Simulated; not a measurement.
# N₂ on a InP(111) slab cut from the F-43m phase: a probe moved over the surface at fixed height, part 2 of 2

How does the energy of N₂ on a InP(111) slab cut from the F-43m phase (4 atoms of substrate and one adsorbate in a 1 × 1 cell) change over two coordinates at once? A grid of runs gives the map.

DFT PBE+D3(BJ), scalar-relativistic, plane waves, PAW. The steps go on from the part before.

### 7 Point (1/9, 2/9) of the map's two axes

The COD entry's cell or inner coordinates are ideal or old and differ from later refinements, so a difference from it is no clean test against experiment.

The input, input.yaml:

```yaml
crystal:
  lattice:
    - [4.1676117152, 0.0, 0.0]
    - [-2.0838058576, 3.6092576185, 0.0]
    - [0.0, 0.0, 22.7556022566]
  atoms:
    - { symbol: P, position: [0.0, 0.0, 0.1757808892] }
    - { symbol: In, position: [0.3333333333, 0.6666666667, 0.2131655372] }
    - { symbol: P, position: [0.3333333333, 0.6666666667, 0.3347508268] }
    - { symbol: In, position: [0.6666666667, 0.3333333333, 0.3627942765] }
    - { symbol: "N", position: [0.7777777778, 0.5555555556, 0.5122080323] }
    - { symbol: "N", position: [0.7777777778, 0.5555555556, 0.5605477769] }
basis:
  ecutwfc: 420
kpoints:
  mp_grid: { grid: [9, 9, 1] }
hamiltonian:
  xc: pbe
  pseudopotentials: { kind: paw, paw: { folder: soft_1 } }
  dispersion: d3bj
scf:
  occupations: { method: gaussian, width: 0.05 }
output:
  forces: true
  eigenvalues: true
efield:
  axis: 3
  dipole_correction: true
  ramp_width: 0.04
```

The run is started by

```console
$ dft run input.yaml --threads 1 --pin off --max-ram 3072MiB --backend cpu --events-out ev --progress --plain --runs-dir out
```

What it wrote (excerpt; [...] marks lines left out):

```text
Warning: RAYON_NUM_THREADS=1 ignored (pool sized by the plan → 1); use --threads N
[...]
Pseudopotentials: kind: paw
Pseudopotential: P, paw, valence charge 5, recommended cutoff 420 eV (normal), <dir>
Pseudopotential: In, paw, valence charge 13, recommended cutoff 420 eV (normal), <dir>
Pseudopotential: N, paw, valence charge 5, recommended cutoff 420 eV (normal), <dir>
Functional definition: PBE
[...]
Crystal: 6 atoms, lattice volume = 342.289 Å³
Basis set: ecut = 420 eV, 6611 PW (Γ), exchange–correlation on 60×60×320 points (8 copies of the dense FFT grid, shifted against one another)
Bands: 29, of which v1, the nominal top of the filled ones, is band 23 counted from 1 (22 counted from 0)
Symmetry: 2 space group operations
Space group: Cm (ITA 8), of the structure as read, at distance tolerance 7.0e-5 Å
k-points: 25 of 81 (time reversal used)
[...]
SCF converged after 18 iterations
Free energy (F): -13475.512434 eV
[...]
E sigma→0 (E₀):  -13475.511465 eV
Entropy (-TS):   -0.001939 eV (-0.323 meV/atom)
Fermi energy:    0.081913 eV
Dipole field:    D = 0.119676 V/Å  (p = 0.226380 e·Å, saw-weighted, corrected)
Work function:   Φ+ = 2.9640 eV   Φ− = 5.6873 eV
Levels:          The Fermi level and band energies are counted from a zero that moves with the ramp; work functions are not
[...]
--- Forces (eV/Å), atoms counted from 1 ---
  atom   1  P      0.00000000     0.00517032     0.57446651
  atom   2  In     0.00000000    -0.00116315    -0.58341859
  atom   3  P      0.00000000    -0.00462849     0.03256748
  atom   4  In     0.00000000    -0.01963663    -0.03496186
  atom   5  N      0.00000000     0.04131948    -0.47478559
  atom   6  N      0.00000000    -0.02105616     0.48616262
[...]
--- Band table (eV; the first three rows and the last of 25) ---
[...]
```

It took 38 s on 1 thread of Arm Neoverse V2, shared host; peak memory 0.54 GiB.

This gives work function 2.96 eV (top face), 5.69 eV (bottom face); dipole along +c 0.226 e·Å per cell.

### 8 Point (2/9, 1/9) of the map's two axes

Edit input.yaml of step 7 so:

```diff
@@ -10,4 +10,4 @@
     - { symbol: In, position: [0.6666666667, 0.3333333333, 0.3627942765] }
-    - { symbol: "N", position: [0.7777777778, 0.5555555556, 0.5122080323] }
-    - { symbol: "N", position: [0.7777777778, 0.5555555556, 0.5605477769] }
+    - { symbol: "N", position: [0.8888888889, 0.4444444444, 0.5122080323] }
+    - { symbol: "N", position: [0.8888888889, 0.4444444444, 0.5605477769] }
 basis:
```

The run is started by

```console
$ dft run input.yaml --threads 1 --pin off --max-ram 3072MiB --backend cpu --events-out ev --progress --plain --runs-dir out
```

What it wrote (excerpt; [...] marks lines left out):

```text
[...]
SCF converged after 16 iterations
Free energy (F): -13475.507543 eV
[...]
E sigma→0 (E₀):  -13475.506732 eV
Entropy (-TS):   -0.001622 eV (-0.270 meV/atom)
Fermi energy:    0.119301 eV
Dipole field:    D = 0.122745 V/Å  (p = 0.232186 e·Å, saw-weighted, corrected)
Work function:   Φ+ = 2.8848 eV   Φ− = 5.6779 eV
Levels:          The Fermi level and band energies are counted from a zero that moves with the ramp; work functions are not
[...]
--- Forces (eV/Å), atoms counted from 1 ---
  atom   1  P      0.00974555     0.00562660     0.58022543
  atom   2  In    -0.00329333    -0.00190140    -0.58632366
  atom   3  P     -0.00159507    -0.00092092     0.02947531
  atom   4  In    -0.01058965    -0.00611394    -0.04828844
  atom   5  N      0.01534973     0.00886217    -0.43874448
  atom   6  N     -0.00963541    -0.00556301     0.46353433
[...]
--- Band table (eV; the first three rows and the last of 25) ---
[...]
```

Run time: 37 s. Hardware: 1 thread of Arm Neoverse V2, shared host; peak memory 0.54 GiB.

This gives work function 2.88 eV (top face), 5.68 eV (bottom face); dipole along +c 0.232 e·Å per cell.

### 9 Grid point (3/9, 6/9) of the map's two axes

Edit input.yaml of step 8 so:

```diff
@@ -10,4 +10,4 @@
     - { symbol: In, position: [0.6666666667, 0.3333333333, 0.3627942765] }
-    - { symbol: "N", position: [0.8888888889, 0.4444444444, 0.5122080323] }
-    - { symbol: "N", position: [0.8888888889, 0.4444444444, 0.5605477769] }
+    - { symbol: "N", position: [1.0, 1.0, 0.5122080323] }
+    - { symbol: "N", position: [1.0, 1.0, 0.5605477769] }
 basis:
```

The run is started by

```console
$ dft run input.yaml --threads 1 --pin off --max-ram 3072MiB --backend cpu --events-out ev --progress --plain --runs-dir out
```

What it wrote (excerpt; [...] marks lines left out):

```text
Warning: RAYON_NUM_THREADS=1 ignored (pool sized by the plan → 1); use --threads N
[...]
[... 5 set-up lines as earlier in the session ...]
[...]
Crystal: 6 atoms, lattice volume = 342.289 Å³
Basis set: ecut = 420 eV, 6611 PW (Γ), exchange–correlation on 60×60×320 points (8 copies of the dense FFT grid, shifted against one another)
Bands: 29, of which v1, the nominal top of the filled ones, is band 23 counted from 1 (22 counted from 0)
Symmetry: 6 space group operations
Space group: P3m1 (ITA 156), of the structure as read, at distance tolerance 7.0e-5 Å
k-points: 12 of 81 (time reversal used)
[...]
SCF converged after 16 iterations
Free energy (F): -13475.535935 eV
[...]
E sigma→0 (E₀):  -13475.535074 eV
Entropy (-TS):   -0.001723 eV (-0.287 meV/atom)
Fermi energy:    -0.038058 eV
Dipole field:    D = 0.106197 V/Å  (p = 0.200884 e·Å, saw-weighted, corrected)
Work function:   Φ+ = 3.2460 eV   Φ− = 5.6626 eV
Levels:          The Fermi level and band energies are counted from a zero that moves with the ramp; work functions are not
[...]
--- Forces (eV/Å), atoms counted from 1 ---
  atom   1  P      0.00000000     0.00000000     0.58184039
  atom   2  In    -0.00000000    -0.00000000    -0.57134870
  atom   3  P     -0.00000000     0.00000000    -0.01017052
  atom   4  In     0.00000000    -0.00000000     0.04662321
  atom   5  N     -0.00000000    -0.00000000    -0.51518005
  atom   6  N      0.00000000    -0.00000000     0.46821747
[...]
--- Band table (eV; the first three rows and the last of 12) ---
[...]
```

It took 18 s on 1 thread of Arm Neoverse V2, shared host; peak memory 0.46 GiB.

This gives work function 3.25 eV (top face), 5.66 eV (bottom face); dipole along +c 0.201 e·Å per cell.

### 10 The run at (6/9, 3/9) of the map's two axes

Edit input.yaml of step 9 so:

```diff
@@ -10,4 +10,4 @@
     - { symbol: In, position: [0.6666666667, 0.3333333333, 0.3627942765] }
-    - { symbol: "N", position: [1.0, 1.0, 0.5122080323] }
-    - { symbol: "N", position: [1.0, 1.0, 0.5605477769] }
+    - { symbol: "N", position: [1.3333333333, 0.6666666667, 0.5122080323] }
+    - { symbol: "N", position: [1.3333333333, 0.6666666667, 0.5605477769] }
 basis:
```

The run is started by

```console
$ dft run input.yaml --threads 1 --pin off --max-ram 3072MiB --backend cpu --events-out ev --progress --plain --runs-dir out
```

What it wrote (excerpt; [...] marks lines left out):

```text
Warning: RAYON_NUM_THREADS=1 ignored (pool sized by the plan → 1); use --threads N
[...]
[... 5 set-up lines as earlier in the session ...]
[...]
Crystal: 6 atoms, lattice volume = 342.289 Å³
Basis set: ecut = 420 eV, 6611 PW (Γ), exchange–correlation on 60×60×320 points (8 copies of the dense FFT grid, shifted against one another)
Bands: 29, of which v1, the nominal top of the filled ones, is band 23 counted from 1 (22 counted from 0)
[... 2 set-up lines as earlier in the session ...]
k-points: 12 of 81 (time reversal used)
[...]
SCF converged after 16 iterations
Free energy (F): -13475.505055 eV
[...]
E sigma→0 (E₀):  -13475.504025 eV
Entropy (-TS):   -0.002061 eV (-0.343 meV/atom)
Fermi energy:    -0.024666 eV
Dipole field:    D = 0.108479 V/Å  (p = 0.205199 e·Å, saw-weighted, corrected)
Work function:   Φ+ = 3.2047 eV   Φ− = 5.6732 eV
Levels:          The Fermi level and band energies are counted from a zero that moves with the ramp; work functions are not
[...]
--- Forces (eV/Å), atoms counted from 1 ---
  atom   1  P      0.00000000     0.00000000     0.57052786
  atom   2  In    -0.00000000    -0.00000000    -0.54432445
  atom   3  P     -0.00000000     0.00000000    -0.07748788
  atom   4  In     0.00000000    -0.00000000     0.02881388
  atom   5  N     -0.00000000     0.00000000    -0.45688083
  atom   6  N      0.00000000     0.00000000     0.47935235
[...]
--- Band table (eV; the first three rows and the last of 12) ---
[...]
```

It took 21 s on 1 thread of Arm Neoverse V2, shared host; peak memory 0.48 GiB.

Read from this run: work function 3.20 eV (top face), 5.67 eV (bottom face); dipole along +c 0.205 e·Å per cell.

### 11 The map

19 points were computed, 62 more follow by symmetry. Energies in meV, from the lowest computed point:

| position of N5 along the second surface vector, from above In4 ↓, position of N5 along the first surface vector, from above In4 → | 0/9 | 1/9 | 2/9 | 3/9 | 4/9 | 5/9 | 6/9 | 7/9 | 8/9 |
| --- | --- | --- | --- | --- | --- | --- | --- | --- | --- |
| 8/9 | 30.2 | 23.5 | 15.5 | 9.7 | 7.6 | 9.7 | 15.5 | 23.5 | 30.2 |
| 7/9 | 24.2 | 15.5 | 7.3 | 2.6 | 2.6 | 7.3 | 15.5 | 24.2 | 28.4 |
| 6/9 | 18.8 | 9.7 | 2.6 | 0.0 | 2.6 | 9.7 | 18.8 | 25.8 | 25.8 |
| 5/9 | 15.9 | 7.6 | 2.6 | 2.6 | 7.6 | 15.9 | 24.1 | 27.7 | 24.1 |
| 4/9 | 15.9 | 9.7 | 7.3 | 9.7 | 15.9 | 23.6 | 28.9 | 28.9 | 23.6 |
| 3/9 | 18.8 | 15.5 | 15.5 | 18.8 | 24.1 | 28.9 | 30.9 | 28.9 | 24.1 |
| 2/9 | 24.2 | 23.5 | 24.2 | 25.8 | 27.7 | 28.9 | 28.9 | 27.7 | 25.8 |
| 1/9 | 30.2 | 30.2 | 28.4 | 25.8 | 24.1 | 23.6 | 24.1 | 25.8 | 28.4 |
| 0/9 | 33.2 | 30.2 | 24.2 | 18.8 | 15.9 | 15.9 | 18.8 | 24.2 | 30.2 |

The work function of the top face (eV) at each point:

| position of N5 along the second surface vector, from above In4 ↓, position of N5 along the first surface vector, from above In4 → | 0/9 | 1/9 | 2/9 | 3/9 | 4/9 | 5/9 | 6/9 | 7/9 | 8/9 |
| --- | --- | --- | --- | --- | --- | --- | --- | --- | --- |
| 8/9 | 2.84 | 2.96 | 3.10 | 3.20 | 3.24 | 3.20 | 3.10 | 2.96 | 2.84 |
| 7/9 | 2.98 | 3.10 | 3.19 | 3.24 | 3.24 | 3.19 | 3.10 | 2.98 | 2.88 |
| 6/9 | 3.13 | 3.20 | 3.24 | 3.25 | 3.24 | 3.20 | 3.13 | 3.05 | 3.05 |
| 5/9 | 3.23 | 3.24 | 3.24 | 3.24 | 3.24 | 3.23 | 3.18 | 3.14 | 3.18 |
| 4/9 | 3.23 | 3.20 | 3.19 | 3.20 | 3.23 | 3.22 | 3.20 | 3.20 | 3.22 |
| 3/9 | 3.13 | 3.10 | 3.10 | 3.13 | 3.18 | 3.20 | 3.20 | 3.20 | 3.18 |
| 2/9 | 2.98 | 2.96 | 2.98 | 3.05 | 3.14 | 3.20 | 3.20 | 3.14 | 3.05 |
| 1/9 | 2.84 | 2.84 | 2.88 | 3.05 | 3.18 | 3.22 | 3.18 | 3.05 | 2.88 |
| 0/9 | 2.77 | 2.84 | 2.98 | 3.13 | 3.23 | 3.23 | 3.13 | 2.98 | 2.84 |

Energy (meV) at eleven even steps along the easiest path on the interpolated surface, from (3/9, 6/9) of the map's two axes: 0.0, 1.8, 7.1, 14.8, 22.5, 26.8, 23.0, 15.5, 7.7, 2.1, 0.0.

### 12 Outcome

The summary covers parts 1 to 2.

| quantity | value |
| --- | --- |
| lowest point | a threefold hollow, (3/9, 6/9) of the map's two axes |
| highest computed point | (0/9, 0/9) of the map's two axes, 33.2 meV above the lowest |
| work function of the top face (eV) | 2.77 at (0/9, 0/9) of the map's two axes to 3.25 at (3/9, 6/9) of the map's two axes; 3.25 at the lowest point |
| time for all points | 16 min on 1 thread, shared host |

What this shows: The lowest computed point is at a threefold hollow, (3/9, 6/9) of the map's two axes. The grid shows no well of another kind. The highest computed point, the top site over a surface In atom, (0/9, 0/9) of the map's two axes, lies 33.2 meV above the lowest. On the interpolated surface the easiest way out of the lowest well to its copy in the next cell or period passes a barrier of about 27 meV. The host is rigid and the atom is kept to this plane, so wells and barriers of the map are not those of diffusion. The final runs have no spin polarisation, so a magnetic state may lie lower.
